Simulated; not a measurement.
# Ge2W: from the listed structure to its properties, part 3 of 3

The task, for Ge2W: find the equilibrium cell, compute bands, density of states and charges and compare with the cell as listed.

DFT r2SCAN, scalar-relativistic, plane waves, PAW. The steps go on from the part before.

## 5. Static run: bands, density of states and charges

The COD entry's cell or inner coordinates are ideal or old and differ from later refinements, so a difference from it is no clean test against experiment.

Contents of input.yaml:

```yaml
crystal:
  lattice:
    - [-1.6615736507, 1.6615736507, 4.0902715093]
    - [1.6615736507, -1.6615736507, 4.0902715093]
    - [1.6615736507, 1.6615736507, -4.0902715093]
  atoms:
    - { symbol: Ge, position: [0.337743793, 0.337743793, 0.0] }
    - { symbol: Ge, position: [0.662256207, 0.662256207, 0.0] }
    - { symbol: W, position: [0.0, 0.0, 0.0] }
basis:
  ecutwfc: 500
kpoints:
  mp_grid: { grid: [18, 18, 18] }
  band_path:
    path:
      - [[0.0, 0.0, 0.0], [0.0, 0.0, 0.5], [0.25, 0.25, 0.25], [0.0, 0.5, 0.0], [0.0, 0.0, 0.0], [0.5, 0.5, -0.5], [0.29125484, 0.70874516, -0.29125484]]
      - [[-0.29125484, 0.29125484, 0.29125484], [0.0, 0.0, 0.0]]
      - [[0.0, 0.0, 0.5], [-0.08250968, 0.08250968, 0.5]]
      - [[0.5, 0.5, -0.08250968], [0.5, 0.5, -0.5]]
    npoints: 14
hamiltonian:
  xc: r2scan
scf:
  occupations: { method: gaussian, width: 0.1 }
  n_extra_bands: 7
output:
  forces: true
  stress: true
  eigenvalues: true
  populations: true
  dos: { projected: true, de: 0.02, nscf_kmesh: { grid: [27, 27, 27] } }
  bader: true
  write_density: true
  write_potential: true
  elf: true
  volumetric_format: npy
```

Launch:

```bash
> dft run input.yaml --threads 1 --pin off --max-ram 2560MiB --backend cpu --events-out ev --progress --plain --runs-dir out
```

The log of the run:

```text
Warning: RAYON_NUM_THREADS=1 ignored (pool sized by the plan → 1); use --threads N
scf.n_extra_bands = 7 over 21 filled bands (N_el = 42.0): the run solves 28 bands
Engine: dft, aarch64-unknown-linux-gnu
Pseudopotentials: kind: paw
Pseudopotential: Ge, paw, valence charge 14, recommended cutoff 500 eV (meta_gga), Ge.paw
Pseudopotential: W, paw, valence charge 14, recommended cutoff 500 eV (meta_gga), W.paw
Functional definition: r2SCAN
  parameter k0 = 0.174
  parameter k1 = 0.065
  parameter a1 = 4.9479
  exchange = r2scan_x(k0 = k0, k1 = k1, a1 = a1)
  correlation = r2scan_c
Crystal: 3 atoms, lattice volume = 45.170 Å³
Basis set: ecut = 500 eV, 1147 PW (Γ), exchange–correlation on 144×144×144 points (64 copies of the dense FFT grid, shifted against one another)
Bands: 28, of which v1, the nominal top of the filled ones, is band 21 counted from 1 (20 counted from 0)
Symmetry: 16 space group operations
Space group: I4/mmm (ITA 139), of the structure as read, at distance tolerance 3.6e-5 Å
k-points: 480 of 5832
Non-local potential: Ge, projectors of the file, l = 0: 2, l = 1: 2, l = 2: 3, l = 3: 1
Non-local potential: W, projectors of the file, l = 0: 3, l = 1: 2, l = 2: 2, l = 3: 1
PAW form: soft (Blöchl's): semilocal exchange-correlation on the pseudo side does not see the compensation charge
PAW frozen core: Ge, regenerated for the run's functional (the file was generated under x = pbe(κ = 0.804, μ = 0.2195149727645171), c = pbe(β = 0.06672455060314922))
PAW frozen core: W, regenerated for the run's functional (the file was generated under x = pbe(κ = 0.804, μ = 0.2195149727645171), c = pbe(β = 0.06672455060314922))
PAW one-centre angular grid: Ge, 590 points (default); XC on 160 Gauss nodes
PAW one-centre angular grid: W, 590 points (default); XC on 160 Gauss nodes
Initial density: superposition of atomic densities (neutral atoms: chi_scale 0, normalization atom), corrected by the library's trained network
Initial wavefunctions: pseudopotential atomic-orbital guess
Functional: x = r2scan, c = r2scan; τ floored in thin density (d = 2e-4 eV/Å³)
SCF iter   1: F=—  HF=-19002.678213 eV  |F-HF|=—  |Δ(HF+E_count)|=         —  Δρ=9.30e-3  dr2=2.01e-2  dr2_τ=4.94e-2  ethr=1.77e-3  ⟨swp⟩=5.3  Hψ=61771  notcnv=0  defer=64
preconditioner: auto → Kerker (q_TF=auto, 2.695 Å⁻¹)  [metal: Δε(μ)=0.021 eV  Ē_g=21.982 eV  σ=0.100 eV  W_gap=0.12  n_scr=14 (ndim 8)  ℏωp=32.2 eV  f_vac=0.000  D(μ)=0.60/eV (n_scr^D=2)]
SCF iter   2: F=—  HF=-19002.731335 eV  |F-HF|=—  |Δ(HF+E_count)|=   5.31e-2  Δρ=4.11e-3  dr2=3.36e-3  dr2_τ=1.94e-4  ethr=4.78e-5  ⟨swp⟩=2.0  Hψ=27880  notcnv=0  defer=920
SCF iter   3: F=—  HF=-19002.732256 eV  |F-HF|=—  |Δ(HF+E_count)|=   9.21e-4  Δρ=1.84e-3  dr2=5.07e-4  dr2_τ=2.85e-5  ethr=8.01e-6  ⟨swp⟩=2.0  Hψ=14410  notcnv=0  defer=920
SCF iter   4: F=—  HF=-19002.732597 eV  |F-HF|=—  |Δ(HF+E_count)|=   3.41e-4  Δρ=4.65e-4  dr2=5.23e-5  dr2_τ=9.58e-6  ethr=1.21e-6  ⟨swp⟩=3.0  Hψ=22682  notcnv=0  defer=920
SCF iter   5: F=—  HF=-19002.732655 eV  |F-HF|=—  |Δ(HF+E_count)|=   5.75e-5  Δρ=1.15e-4  dr2=4.50e-6  dr2_τ=1.49e-7  ethr=1.25e-7  ⟨swp⟩=2.0  Hψ=21361  notcnv=0  defer=920
SCF iter   6: F=—  HF=-19002.732659 eV  |F-HF|=—  |Δ(HF+E_count)|=   4.15e-6  Δρ=2.34e-5  dr2=4.46e-7  dr2_τ=1.43e-8  ethr=1.07e-8  ⟨swp⟩=2.0  Hψ=21612  notcnv=0  defer=920
SCF iter   7: F=-19002.732659 eV  HF=-19002.732659 eV  |F-HF|=2.27e-9  |Δ(HF+E_count)|=   1.57e-8  Δρ=6.03e-6  dr2=1.95e-8  dr2_τ=2.17e-9  ethr=2.38e-10  ⟨swp⟩=13.0  Hψ=86822  notcnv=0
SCF 1 converged in 7 iterations: F = -19002.732659 eV  dr2 = 1.95e-8
NSCF: frozen V_eff on 130 k-points
NSCF: frozen V_eff on 1470 k-points
SCF converged after 7 iterations
Free energy (F): -19002.732659 eV
Harris-Foulkes:  -19002.732659 eV  (|F-HF|=2.27e-9)
Internal energy: -19002.729736 eV  (E = F + TS)
E sigma→0 (E₀):  -19002.731198 eV
Entropy (-TS):   -0.002922 eV (-0.974 meV/atom)
Fermi energy:    17.743157 eV
--- Per-component energies (eV) ---
  E_band       = -228.620566
  E_kinetic    = 678.154504
  E_local      = -4467.957835  (includes V_loc(G=0)·N_el)
  E_nonlocal   = 843.695026
  E_hartree    = 1941.393347
  E_xc         = -389.533131
  E_vxc        = -399.595464  (∫ρ·V_xc dr)
  E_paw        = -12663.178195  (= ΣΔE_a)
  E_vpaw       = -787.134681  (= ΣTr[D̂ρ^β])
  E_aug_tail   = -0.000015  (compensation charges beyond the density's cutoff)
  E_vtau       = 21.430636  (kinetic-family band-sum trace: ∫τ·v_τ [+ j·A + Jᵃ·Aᵃ] dr)
  E_ewald      = -4942.543957
  E_core_change = -2.759480  (= ΣΔE_core)
  E_smearing   = -0.002922  (= −TS)
  E_closure    = 0.000000  (closes the sum)
  Σ components = -19002.732659   (vs F -19002.732659, Δ=0.00e0)
--- Forces (eV/Å), atoms counted from 1 ---
  atom   1  Ge     0.00000000     0.00000000    -0.00122884
  atom   2  Ge     0.00000000    -0.00000000     0.00122884
  atom   3  W      0.00000000     0.00000000     0.00000000
  max |Σ_I F_I| component: 1.89e-29 eV/Å
--- Stress (GPa, compression-positive) ---
        0.006712      -0.000000       0.000000
       -0.000000       0.006712      -0.000000
        0.000000      -0.000000      -0.003508
  P = ⅓ Tr σ = 0.0033 GPa (0.033 kbar)
--- Band table (eV; the first three rows and the last of 480) ---
  k-point 0: bands = ["-58.1817", "-21.8124", "-21.8023", "-21.8023", "-7.8333", "-7.8248", "-7.8049", "-7.7786", "-7.7786", "-7.7486", "-7.7383", "-7.7383", "-7.7336", "-7.6871", "2.9173", "11.0146", "12.6582", "14.8150", "15.0063", "15.0063", "18.3715", "20.2197", "21.0665", "21.0665", "22.0355", "22.9983", "23.3262", "23.3262"]
  k-point 1: bands = ["-58.1814", "-21.8114", "-21.8070", "-21.8065", "-7.8343", "-7.8225", "-7.8062", "-7.7809", "-7.7783", "-7.7457", "-7.7430", "-7.7395", "-7.7283", "-7.6862", "3.0159", "11.1057", "12.4604", "14.8048", "14.8240", "15.2695", "17.9114", "19.9418", "20.9943", "21.1253", "22.0139", "22.6801", "23.7036", "23.9950"]
  k-point 2: bands = ["-58.1805", "-21.8203", "-21.8185", "-21.8086", "-7.8396", "-7.8165", "-7.8078", "-7.7860", "-7.7771", "-7.7481", "-7.7426", "-7.7396", "-7.7215", "-7.6829", "3.3078", "11.3601", "12.0616", "14.2857", "14.8574", "15.7890", "16.8364", "19.4728", "20.9957", "21.2706", "21.9249", "22.4357", "24.4904", "25.2072"]
  k-point 479: bands = ["-58.1816", "-21.8219", "-21.8025", "-21.8025", "-7.8945", "-7.8369", "-7.8276", "-7.8276", "-7.8232", "-7.7223", "-7.6969", "-7.6917", "-7.6917", "-7.6705", "5.0808", "5.9848", "14.5563", "15.7920", "16.8756", "16.8756", "17.2204", "17.2204", "18.4192", "20.8275", "22.0478", "25.7303", "26.4929", "27.4168"]
--- Löwdin populations: 3 sites ---
  site symbol       q [e]
     0     Ge     14.0422
     1     Ge     14.0422
     2      W     13.7712
  spilling = 0.003439 (of n_electrons = 42.000000)
--- Bader charges: 3 sites ---
  site symbol  charge [e]  shift [e]
     0     Ge     -0.1819     0.0002
     1     Ge     -0.1819     0.0002
     2      W      0.3637     0.0004
  estimated error of the sums over rays = 6.7e-4 e
```

It took 4.8 min on 1 thread of Arm Neoverse V1, shared host; peak memory 1.6 GiB.

Site by site:

```tsv
atom	Löwdin electrons	Bader charge (e)	Bader volume (Å³)
Ge1	14.04	-0.18	14.7
Ge2	14.04	-0.18	14.7
W3	13.77	+0.36	15.8
```

From bands.tsv, the levels nearest the Fermi level at the path's corners, in eV from the Fermi level:

```
point  band 18  band 19  band 20  band 21  band 22  band 23  band 24  band 25
    Γ    -2.93    -2.74    -2.74     0.63     2.48     3.32     3.32     4.29
    X    -5.95    -4.77    -3.10    -1.79     2.70     2.75     2.85     4.04
    P    -6.37    -3.16    -2.41    -2.41    -0.39     2.70     3.50     4.72
    N    -5.03    -2.67    -2.44    -0.07     2.46     3.31     3.35     3.71
    Γ    -2.93    -2.74    -2.74     0.63     2.48     3.32     3.32     4.29
    M    -1.95    -0.87    -0.87    -0.52    -0.52     0.68     3.08     4.30
    S    -2.77    -2.63    -2.52     0.00     1.91     3.41     3.72     4.47
   S0    -2.77    -2.63    -2.52     0.00     1.91     3.41     3.72     4.47
    Γ    -2.93    -2.74    -2.74     0.63     2.48     3.32     3.32     4.29
    X    -5.95    -4.77    -3.10    -1.79     2.70     2.75     2.85     4.04
    R    -4.93    -4.54    -2.97    -2.27     1.91     2.22     2.60     5.29
    G    -4.93    -4.54    -2.97    -2.27     1.91     2.22     2.60     5.29
    M    -1.95    -0.87    -0.87    -0.52    -0.52     0.68     3.08     4.30
```

States per cell in windows of 1 eV, from dos.tsv and pdos.tsv (zero at the Fermi level):

```csv
from,to,total,Ge 4s,Ge 4p,W 6s,W 5d
-8,-7,0.46,0.16,0.18,0.03,0.09
-7,-6,0.85,0.07,0.53,0.05,0.18
-6,-5,1.01,0.11,0.60,0.04,0.25
-5,-4,1.11,0.15,0.52,0.06,0.36
-4,-3,1.44,0.13,0.59,0.05,0.64
-3,-2,3.58,0.12,1.37,0.02,1.98
-2,-1,1.16,0.05,0.36,0.00,0.73
-1,0,0.81,0.02,0.12,0.00,0.65
0,1,0.70,0.12,0.18,0.01,0.37
1,2,1.56,0.27,0.37,0.02,0.86
2,3,1.96,0.23,0.45,0.04,1.17
3,4,1.81,0.23,0.58,0.26,0.62
4,5,1.82,0.18,0.78,0.20,0.53
```

The solved bands begin to run out at 5.6 eV, so nothing above is shown.

Below -8 eV lie 32 or so more states.

The maps below are laid out on this run's own conventional cell (a, b, c = 3.323, 3.323, 8.181 Å).

Density in a lattice plane of the grid's cell (edges 3.32 and 8.18 Å, at 0.000 of the third edge), which holds Ge and W.

Ten even steps from ' ' (0.11 e/Å³) to '@' (46.32 e/Å³):
```
..                  
                    
                    
                    
                    
==..              ..
@@--              --
..                  
                    
                    
                    
..                  
@@--              --
==..              ..
                    
                    
                    
                    
..                  
  ..              ..
```
Columns run along the first of these edges and rows up along the second, over one cell in 10 and 20 even steps from the bottom left corner. Atoms in the plane (fractional): Ge at (0.00, 0.34), Ge at (0.00, 0.66), W at (0.00, 0.00).

ELF in the same plane.

Ten even steps from '0' (0.00) to '9' (0.68):
```
7982353289
6533454335
3444333444
8764212467
4554101455
0144313441
0035535530
1357656753
4467656764
4456555654
4467656764
1357656753
0035535530
0144313441
4554101455
8764212467
3444333444
6533454335
7982353289
0692353296
```
Columns run along the first of these edges and rows up along the second, over one cell in 10 and 20 even steps from the bottom left corner. Atoms in the plane (fractional): Ge at (0.00, 0.34), Ge at (0.00, 0.66), W at (0.00, 0.00).

Both are smooth fields of the valence electrons: close to the nuclei they are not physical.

The highest ELF values outside the cores: 0.57 on the Ge–W line, 1.2 Å from Ge; 0.52 beside Ge, off the lines to its neighbours, 1.3 Å from Ge.

## 6. The cell as listed, for comparison

Contents of input.yaml:

```yaml
crystal:
  lattice:
    - [-1.66, 1.66, 4.096]
    - [1.66, -1.66, 4.096]
    - [1.66, 1.66, -4.096]
  atoms:
    - { symbol: Ge, position: [0.3333, 0.3333, 0.0] }
    - { symbol: Ge, position: [0.6667, 0.6667, 0.0] }
    - { symbol: W, position: [0.0, 0.0, 0.0] }
basis:
  ecutwfc: 500
kpoints:
  mp_grid: { grid: [18, 18, 18] }
hamiltonian:
  xc: r2scan
scf:
  occupations: { method: gaussian, width: 0.1 }
output:
  forces: true
  stress: true
  eigenvalues: true
  populations: true
  write_density: true
  write_potential: true
  elf: true
  volumetric_format: npy
```

Launch:

```bash
> dft run input.yaml --threads 1 --pin off --max-ram 2560MiB --backend cpu --events-out ev --progress --plain --runs-dir out
```

The log of the run (excerpt; [...] marks lines left out):

```text
Warning: RAYON_NUM_THREADS=1 ignored (pool sized by the plan → 1); use --threads N
[...]
[... 4 set-up lines as earlier in the session ...]
[...]
Crystal: 3 atoms, lattice volume = 45.148 Å³
[...]
  atom   3  W     -0.00000000     0.00000000    -0.00000000
[...]
--- Stress (GPa, compression-positive) ---
       -0.010460       0.000000       0.000000
        0.000000      -0.010460      -0.000000
        0.000000       0.000000      -1.652669
  P = ⅓ Tr σ = -0.5579 GPa (-5.579 kbar)
--- Band table (eV; the first three rows and the last of 480) ---
[... band rows left out ...]
[...]
--- Löwdin populations: 3 sites ---
  site symbol       q [e]
     0     Ge     14.0449
     1     Ge     14.0449
     2      W     13.7645
  spilling = 0.003470 (of n_electrons = 42.000000)
```

Run time: 2 min. Hardware: 1 thread of Arm Neoverse V1, shared host; peak memory 0.95 GiB.

By site:

```tsv
atom	Löwdin electrons
Ge1	14.04
Ge2	14.04
W3	13.76
```

Axes a, b and c in the maps are those of this run's conventional cell (a, b, c = 3.320, 3.320, 8.192 Å).

Density in a lattice plane of the grid's cell (edges 3.32 and 8.19 Å, at 0.000 of the third edge), which holds Ge and W.

Ten even steps from '0' (0.11 e/Å³) to '9' (42.81 e/Å³):
```
1100000001
0000000000
0000000000
0000000000
0000000000
6200000002
9300000003
0000000000
0000000000
0000000000
0000000000
0000000000
9300000003
6200000002
0000000000
0000000000
0000000000
0000000000
1100000001
0100000001
```
Columns run along the first of these edges and rows up along the second, over one cell in 10 and 20 even steps from the bottom left corner. Atoms in the plane (fractional): Ge at (0.00, 0.33), Ge at (0.00, 0.67), W at (0.00, 0.00).

ELF in the same plane.

Values, 12 rows by 6 columns:
```
0.60 0.42 0.22 0.39 0.22 0.42
0.42 0.40 0.28 0.19 0.28 0.40
0.30 0.38 0.25 0.06 0.25 0.38
0.25 0.16 0.36 0.19 0.36 0.16
0.24 0.36 0.51 0.39 0.51 0.36
0.28 0.35 0.41 0.39 0.41 0.35
0.24 0.36 0.51 0.39 0.51 0.36
0.25 0.16 0.36 0.19 0.36 0.16
0.30 0.38 0.25 0.06 0.25 0.38
0.42 0.40 0.28 0.19 0.28 0.40
0.60 0.42 0.22 0.39 0.22 0.42
0.00 0.65 0.15 0.39 0.15 0.65
```
Columns run along the first of these edges and rows up along the second, over one cell in 6 and 12 even steps from the bottom left corner. Atoms in the plane (fractional): Ge at (0.00, 0.33), Ge at (0.00, 0.67), W at (0.00, 0.00).

Both are smooth fields of the valence electrons: close to the nuclei they are not physical.

Maxima of ELF outside the ion cores: 0.56 on the Ge–W line, 1.2 Å from Ge.

## 7. Atoms relaxed in the listed cell

Edit input.yaml of step 6 so:

```diff
@@ -21,3 +21,2 @@
   eigenvalues: true
-  populations: true
   write_density: true
@@ -26 +25,5 @@
   volumetric_format: npy
+relax:
+  adjacent_minimum: "off"
+  f_tol: 0.01
+  max_steps: 40
```

Launch:

```bash
> dft run input.yaml --threads 1 --pin off --max-ram 2560MiB --backend cpu --events-out ev --progress --plain --runs-dir out
```

The log of the run:

```text
[... 70 lines left out ...]
SCF 5 converged in 2 iterations: F = -19002.732491 eV  dr2 = 2.60e-9
SCF converged after 2 iterations
Free energy (F): -19002.732491 eV
Harris-Foulkes:  -19002.732491 eV  (|F-HF|=1.75e-10)
Internal energy: -19002.729450 eV  (E = F + TS)
E sigma→0 (E₀):  -19002.730971 eV
Entropy (-TS):   -0.003042 eV (-1.014 meV/atom)
Fermi energy:    17.754124 eV
--- Per-component energies (eV) ---
  E_band       = -228.183136
  E_kinetic    = 678.193542
  E_local      = -4466.354443  (includes V_loc(G=0)·N_el)
  E_nonlocal   = 843.689574
  E_hartree    = 1940.797195
  E_xc         = -389.550791
  E_vxc        = -399.621655  (∫ρ·V_xc dr)
  E_paw        = -12663.168719  (= ΣΔE_a)
  E_vpaw       = -787.117430  (= ΣTr[D̂ρ^β])
  E_aug_tail   = -0.000015  (compensation charges beyond the density's cutoff)
  E_vtau       = 21.432508  (kinetic-family band-sum trace: ∫τ·v_τ [+ j·A + Jᵃ·Aᵃ] dr)
  E_ewald      = -4943.576314
  E_core_change = -2.759480  (= ΣΔE_core)
  E_smearing   = -0.003042  (= −TS)
  E_closure    = 0.000000  (closes the sum)
  Σ components = -19002.732491   (vs F -19002.732491, Δ=0.00e0)
--- Forces (eV/Å), atoms counted from 1 ---
  atom   1  Ge     0.00000000     0.00000000    -0.00187489
  atom   2  Ge     0.00000000    -0.00000000     0.00187489
  atom   3  W     -0.00000000     0.00000000     0.00000000
  max |Σ_I F_I| component: 2.78e-17 eV/Å
--- Stress (GPa, compression-positive) ---
        0.328640       0.000000       0.000000
        0.000000       0.328640       0.000000
        0.000000      -0.000000      -0.382318
  P = ⅓ Tr σ = 0.0917 GPa (0.917 kbar)
--- Band table (eV; the first three rows and the last of 480) ---
  k-point 0: bands = ["-58.1703", "-21.8029", "-21.7898", "-21.7898", "-7.8220", "-7.8142", "-7.7931", "-7.7683", "-7.7683", "-7.7386", "-7.7269", "-7.7269", "-7.7230", "-7.6763", "2.9240", "11.0147", "12.6421", "14.8186", "15.0267", "15.0267", "18.3925", "20.2503", "21.0930", "21.0930", "22.0236", "23.0142"]
  k-point 1: bands = ["-58.1700", "-21.8019", "-21.7945", "-21.7940", "-7.8231", "-7.8120", "-7.7944", "-7.7706", "-7.7681", "-7.7357", "-7.7319", "-7.7282", "-7.7174", "-7.6754", "3.0228", "11.1063", "12.4483", "14.8242", "14.8280", "15.2852", "17.9324", "19.9692", "21.0221", "21.1513", "22.0007", "22.6906"]
  k-point 2: bands = ["-58.1691", "-21.8079", "-21.8061", "-21.7991", "-7.8284", "-7.8060", "-7.7961", "-7.7756", "-7.7668", "-7.7370", "-7.7314", "-7.7295", "-7.7105", "-7.6722", "3.3154", "11.3622", "12.0552", "14.3030", "14.8623", "15.7970", "16.8568", "19.4965", "21.0244", "21.2951", "21.9110", "22.4433"]
  k-point 479: bands = ["-58.1702", "-21.8123", "-21.7900", "-21.7900", "-7.8832", "-7.8263", "-7.8168", "-7.8168", "-7.8121", "-7.7117", "-7.6860", "-7.6809", "-7.6809", "-7.6599", "5.0786", "5.9890", "14.5629", "15.8146", "16.9047", "16.9047", "17.2284", "17.2284", "18.4393", "20.8269", "22.0182", "25.7385"]
--- Relaxed structure (4 steps of the walk, 4 accepted, 0 SCFs on fresh bases) ---
  F+E_penalty+E_count = -19002.73249142 eV   max|allowed force component| = 1.888e-3 eV/Å
  atoms:
    - { symbol: Ge, position: [0.33778308498788867, 0.33778308498788867, -1.5952732973087046e-34] }
    - { symbol: Ge, position: [0.6622169150121112, 0.6622169150121112, -1.30522360688894e-34] }
    - { symbol: W, position: [-6.042701883745094e-36, 2.9609239230350955e-34, 2.9004969041976445e-34] }
```

Run time: 7.2 min. Hardware: 1 thread of Arm Neoverse V1, shared host; peak memory 1.2 GiB.

The maps below are laid out on this run's own conventional cell (a, b, c = 3.320, 3.320, 8.192 Å).

Density in a lattice plane of the grid's cell (edges 3.32 and 8.19 Å, at 0.000 of the third edge), which holds Ge and W.

Ten even steps from ' ' (0.11 e/Å³) to '@' (46.33 e/Å³):
```
..                  
                    
                    
                    
                    
==..              ..
@@--              --
..                  
                    
                    
                    
..                  
@@--              --
==..              ..
                    
                    
                    
                    
..                  
  ..              ..
```
Columns run along the first of these edges and rows up along the second, over one cell in 10 and 20 even steps from the bottom left corner. Atoms in the plane (fractional): Ge at (0.00, 0.34), Ge at (0.00, 0.66), W at (0.00, 0.00).

ELF in the same plane.

Values, 12 rows by 6 columns:
```
0.60 0.42 0.23 0.39 0.23 0.42
0.40 0.38 0.27 0.19 0.27 0.38
0.33 0.39 0.24 0.06 0.24 0.39
0.12 0.16 0.36 0.19 0.36 0.16
0.22 0.35 0.51 0.39 0.51 0.35
0.31 0.37 0.41 0.39 0.41 0.37
0.22 0.35 0.51 0.39 0.51 0.35
0.12 0.16 0.36 0.19 0.36 0.16
0.33 0.39 0.24 0.06 0.24 0.39
0.40 0.38 0.27 0.19 0.27 0.38
0.60 0.42 0.23 0.39 0.23 0.42
0.00 0.64 0.15 0.39 0.15 0.64
```
Columns run along the first of these edges and rows up along the second, over one cell in 6 and 12 even steps from the bottom left corner. Atoms in the plane (fractional): Ge at (0.00, 0.34), Ge at (0.00, 0.66), W at (0.00, 0.00).

Both are smooth fields of the valence electrons: close to the nuclei they are not physical.

The highest ELF values outside the cores: 0.57 on the Ge–W line, 1.2 Å from Ge; 0.52 beside Ge, off the lines to its neighbours, 1.3 Å from Ge.

## 8. Results

The summary covers parts 1 to 3. Changes of volume or cell count from the first structure of part 1.

| quantity | value |
| --- | --- |
| relaxed cell (conventional) | a = 3.323 Å, b = 3.323 Å, c = 8.181 Å, α = 90.00°, β = 90.00°, γ = 90.00° |
| space group (0.01 Å) | I4/mmm (No. 139) |
| volume | 15.06 Å³/atom |
| formation energy (elements from runs with the same settings, not shown) | +0.13 eV/atom |
| gap | none (metal) |
| states at the Fermi level | 0.44 per eV per cell |
| Bader charges | Ge -0.18, W +0.36 e |
| listed cell | 8.7 meV/atom above the relaxed cell, -0.6 GPa, gap none (metal) |
| listed cell, atoms relaxed | 0.1 meV/atom above the relaxed cell, 0.1 GPa, gap none (metal) |

The volume hardly moved (+0.0 %). There is no gap at this level. Of the projected weight within 0.25 eV of the Fermi level, the largest part is W 5d (74 %). Bader charges reach 0.4 e, so charge transfer in this metal is small. These runs have no spin-orbit coupling; with W it would split and shift bands.
